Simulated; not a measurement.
# Mn3Si: substituted relatives

Aim: put other elements on the sites of Mn3Si (Si → Sn), relax each crystal within the symmetry of the start, and see how size, gap and stability follow.

Program: an electronic-structure code. Level of theory: DFT PBEsol, scalar-relativistic, plane waves, PAW. These are calculated values, not measurements.

2 further runs of the same task are left out: 2 set aside as unsound or not needed. Runs told in other sessions of the task aren't counted.

## (1) The structure to begin with

The structure is cubic, space group Fm-3m (No. 225). The conventional cell has a = 5.565 Å, b = 5.565 Å, c = 5.565 Å, α = 90.00°, β = 90.00°, γ = 90.00°. Around Mn (site symmetry m-3m) lie 8 Mn at 2.41 Å. Around Mn (site symmetry -43m) lie 4 Mn at 2.41 Å and 4 Si at 2.41 Å. Si (site symmetry m-3m) has 8 Mn at 2.41 Å in its first shell of neighbours.

Coordinates:

```cif
data_structure
_symmetry_space_group_name_H-M 'P 1'
_symmetry_Int_Tables_number 1
_cell_length_a 3.9347
_cell_length_b 3.9347
_cell_length_c 3.9347
_cell_angle_alpha 60.000
_cell_angle_beta 60.000
_cell_angle_gamma 60.000
_cell_volume 43.07
loop_
_atom_site_label
_atom_site_type_symbol
_atom_site_fract_x
_atom_site_fract_y
_atom_site_fract_z
_atom_site_occupancy
Mn1 Mn 0.50000 0.50000 0.50000 1
Mn2 Mn 0.25000 0.25000 0.25000 1
Mn3 Mn 0.75000 0.75000 0.75000 1
Si1 Si 0.00000 0.00000 0.00000 1
```

This cell was relaxed beforehand with the same method: volume 10.77 Å³/atom, gap on the mesh none (metal), site moments up to 2.1 μB.

## (2) The substitution Si → Sn

The start of Mn3Sn: fractional positions of relaxed Mn3Si, cell scaled by 1.036, a guess from tabulated radii. Atoms that may carry a moment start with parallel spins.

## (3) Probe: one point at the start (Mn3Sn)

File input.yaml:

```yaml
crystal:
  lattice:
    - [0.0, 2.8810613843, 2.8810613843]
    - [2.8810613843, 0.0, 2.8810613843]
    - [2.8810613843, 2.8810613843, 0.0]
  atoms:
    - { symbol: Mn, position: [0.5, 0.5, 0.5], spin: 4.0 }
    - { symbol: Mn, position: [0.25, 0.25, 0.25], spin: 4.0 }
    - { symbol: Mn, position: [0.75, 0.75, 0.75], spin: 4.0 }
    - { symbol: Sn, position: [0.0, 0.0, 0.0] }
basis:
  ecutwfc: 420
kpoints:
  mp_grid: { grid: [6, 6, 6] }
hamiltonian:
  xc: pbesol
scf:
  occupations: { method: gaussian, width: 0.1 }
  lower_state_search: "off"
output:
  forces: true
  stress: true
  eigenvalues: true
  populations: true
magnetization:
  spin_polarized: true
```

The run is started by

```console
dft run input.yaml --threads 1 --pin off --max-ram 2560MiB --backend cpu --events-out ev --progress --plain --runs-dir out
```

What it wrote, shortened:

```text
Warning: RAYON_NUM_THREADS=1 ignored (pool sized by the plan → 1); use --threads N
[...]
Pseudopotentials: kind: paw
Pseudopotential: Mn, paw, valence charge 15, recommended cutoff 420 eV (normal), Mn.paw
Pseudopotential: Sn, paw, valence charge 14, recommended cutoff 420 eV (normal), Sn.paw
Functional definition: PBEsol
[...]
Crystal: 4 atoms, lattice volume = 47.829 Å³
Basis set: ecut = 420 eV, 941 PW (Γ), exchange–correlation on 60×60×60 points (8 copies of the dense FFT grid, shifted against one another)
Bands: 43, of which v1, the nominal top of the filled ones, is band 30 counted from 1 (29 counted from 0)
Symmetry: 48 space group operations
Space group: Fm-3m (ITA 225), of the structure as read, at distance tolerance 3.6e-5 Å
Magnetic group: BNS 225.116 (UNI 1618), of the structure as read, at distance tolerance 3.6e-5 Å
k-points: 16 of 216
[...]
Starting moments: Σ|m| = 12 μB on 3 of 4 sites
[...]
SCF iter   1: F=—  HF=-17553.489446 eV  |F-HF|=—  |Δ(HF+E_count)|=         —  Δρ=9.47e-2 (↑8.46e-2 ↓9.47e-2)  dr2=1.64e0  dr2_m=3.33e0  M=8.192 μB ∫|m|=8.434 μB  β_m=0.30  ethr=2.78e-3  ⟨swp⟩=1.1  Hψ=6667  notcnv=0
[...]
spin=Collinear: Kerker preconditioning applied to the charge; magnetization (m = ρ↑ − ρ↓) channel mixes plain (no charge-response kernel on spin).
spin-set hold released at iteration 1 (the charge has settled, or the pull on large starting moments outlasts its swing): the magnetisation degrees of freedom join the quasi-Newton model from the next iteration; the mixer history was flushed
[...]
WARN: the starting moments were not kept: 2 of 3 ended reversed and 1 kept their direction, counting a site from 0.1 of the cell's largest site moment. The largest reversed, site 1 (counted from 0, in the order of the report's site_moments_mub), started with +4.0 μB and closes at -7.8e-1 [...]
SCF converged after 39 iterations
Magnetization: 1.0327 μB (30.0164 up, 28.9836 down)
Absolute magnetization: 4.3505 μB (∫|ρ↑−ρ↓|, with the PAW one-centre terms)
Spin contamination: 1.3591 ħ² per cell (⟨S²⟩ above its minimum at these occupations)
Per-site moments (μB) at R_I (Å): [(2.518531059925093, 1.0292173438247916), (-0.7786307593701062, 1.0292173438247916), (-0.778630759370106, 1.0292173438247916), (0.01676117838301973, 1.0292173438247916)]
Free energy (F): -17555.220494 eV
[...]
E sigma→0 (E₀):  -17555.213963 eV
Entropy (-TS):   -0.013062 eV (-3.265 meV/atom)
Fermi energy:    20.433459 eV
[...]
--- Forces (eV/Å), atoms counted from 1 ---
  atom   1  Mn     0.00000000    -0.00000000    -0.00000000
  atom   2  Mn    -0.00000000    -0.00000000     0.00000000
  atom   3  Mn    -0.00000000     0.00000000     0.00000000
  atom   4  Sn     0.00000000    -0.00000000    -0.00000000
[...]
--- Stress (GPa, compression-positive) ---
       20.681155       0.000000      -0.000000
        0.000000      20.681155      -0.000000
        0.000000      -0.000000      20.681155
  P = ⅓ Tr σ = 20.6812 GPa (206.812 kbar)
--- Band table (eV; the first three rows and the last of 32) ---
[...]
--- Löwdin populations: 4 sites ---
  site symbol       q [e]    m [muB]
     0     Mn     14.5104     2.6972
     1     Mn     14.7763    -0.8510
     2     Mn     14.7763    -0.8510
     3     Sn     14.4188     0.0394
  spilling = 0.008784 (of n_electrons = 59.000000)
```

Run time: 20 s. Hardware: 1 thread of Intel Xeon 6975P-C (Granite Rapids), shared host; peak memory 0.52 GiB.

Per atom:

```
atom  moment in the atom's sphere (μB)  Löwdin electrons
 Mn1                              2.52             14.51
 Mn2                             -0.78             14.78
 Mn3                             -0.78             14.78
 Sn4                              0.02             14.42
```

The Löwdin counts miss 0.52 of the 59 electrons, which the atomic orbitals do not span, so they are no charges.

The probe gives pressure 20.7 GPa, largest force 0.00 eV/Å, gap on this mesh none (metal). With stress or forces this large, a rough relaxation on a coarse mesh goes ahead of the careful one.

[end of part 1 of 2]
